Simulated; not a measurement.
# Co3Ge2: how settings move the results

An exercise on one series of results from a longer session: the logs are not shown, and one member is left open.

Program: an electronic-structure code. Level of theory: DFT PBEsol, scalar-relativistic, plane waves, PAW for the base; runs at other levels say so in their headings and inputs. These are calculated values, not measurements.

1 further run of the same task is left out (set aside as unsound or not needed).

### Starting point

It takes space group P-6m2 (No. 187, hexagonal). Conventional cell: a = 3.902 Å, b = 3.902 Å, c = 4.840 Å, α = 90.00°, β = 90.00°, γ = 120.00°. Around Co (site symmetry 3m) lie 5 Co at 2.35 to 2.58 Å and 6 Ge at 2.54 to 2.58 Å. Around Co (site symmetry -6m2) lie 5 Ge at 2.25 to 2.42 Å and 6 Co at 2.58 Å. Around Ge (site symmetry -6m2) lie 8 Co at 2.42 to 2.54 Å. Ge (site symmetry -6m2) is surrounded by 9 Co at 2.25 to 2.58 Å.

As a file:

```
Co Ge
1.0
     3.90240    0.00000    0.00000
    -1.95120    3.37958    0.00000
     0.00000    0.00000    4.84032
Co Ge
3 2
Direct
  0.66667 0.33333 0.24227
  0.66667 0.33333 0.75773
  0.00000 0.00000 0.50000
  0.00000 0.00000 0.00000
  0.33333 0.66667 0.50000
```

Source of the structure: the Materials Project (structure only). It is taken as it stands there.

### The base run, which the others are set against

input.yaml reads:

```yaml
crystal:
  lattice:
    - [3.9024008337, 0.0, 0.0]
    - [-1.9512004168, 3.3795782577, 0.0]
    - [0.0, 0.0, 4.84032033]
  atoms:
    - { symbol: Co, position: [0.66666667, 0.33333333, 0.24226979], spin: 0.94 }
    - { symbol: Co, position: [0.66666667, 0.33333333, 0.75773021], spin: 0.94 }
    - { symbol: Co, position: [0.0, 0.0, 0.5], spin: 0.51 }
    - { symbol: Ge, position: [0.0, 0.0, 0.0] }
    - { symbol: Ge, position: [0.33333333, 0.66666667, 0.5] }
basis:
  ecutwfc: 420
kpoints:
  mp_grid: { grid: [12, 12, 8] }
hamiltonian:
  xc: pbesol
scf:
  occupations: { method: gaussian, width: 0.1 }
output:
  forces: true
  stress: true
  eigenvalues: true
  populations: true
magnetization:
  spin_polarized: true
```


The first run:

input.yaml reads:

```yaml
crystal:
  lattice:
    - [3.9024008337, 0.0, 0.0]
    - [-1.9512004168, 3.3795782577, 0.0]
    - [0.0, 0.0, 4.84032033]
  atoms:
    - { symbol: Co, position: [0.6666666667, 0.3333333333, 0.24226979], spin: 0.92 }
    - { symbol: Co, position: [0.6666666667, 0.3333333333, 0.75773021], spin: 0.92 }
    - { symbol: Co, position: [0.0, 0.0, 0.5], spin: 0.47 }
    - { symbol: Ge, position: [0.0, 0.0, 0.0] }
    - { symbol: Ge, position: [0.3333333333, 0.6666666667, 0.5] }
basis:
  ecutwfc: 420
kpoints:
  mp_grid: { grid: [12, 12, 8] }
hamiltonian:
  xc: lda
scf:
  occupations: { method: gaussian, width: 0.1 }
output:
  forces: true
  stress: true
  eigenvalues: true
  populations: true
magnetization:
  spin_polarized: true
```

On the command line:

```bash
> dft run input.yaml --threads 1 --pin off --max-ram 2560MiB --backend cpu --events-out ev --progress --plain --runs-dir out
```

Among the steps run: Functional set to LDA; Functional: PBE; Functional set to r2SCAN.

One table of the session follows, with a row left open; its other results are not shown here.

```
functional  pressure (GPa)  largest force (eV/Å)
    PBEsol            -4.4                 0.005
       LDA           -10.3                 0.081
       PBE             3.4                 0.065
    r2SCAN               ?                     ?
```

Q: Estimate the row for r2SCAN from the others.

As computed: pressure (GPa): 0.1; largest force (eV/Å): 0.006. In the column «pressure (GPa)» it lies between PBEsol (-4.4) and PBE (3.4).

To keep in mind: The magnetic state reached may not be the lowest one. Warnings in the runs' records: stability check not made, stress scf threshold loose.

Wall time of the runs with 5 atoms in the input, where recorded: PBEsol single point, 3.9 min; PBE single point, 3.9 min; LDA single point, 4.6 min; r2SCAN single point, 11 min; PBEsol single point with spin-orbit coupling, 23 min. They ran on one thread of Arm Neoverse N1 or Intel Xeon at 2.5 GHz (Skylake/Cascade Lake). The times give a sense of scale, and aren't a controlled comparison. The hosts were shared, and the program was a development build.
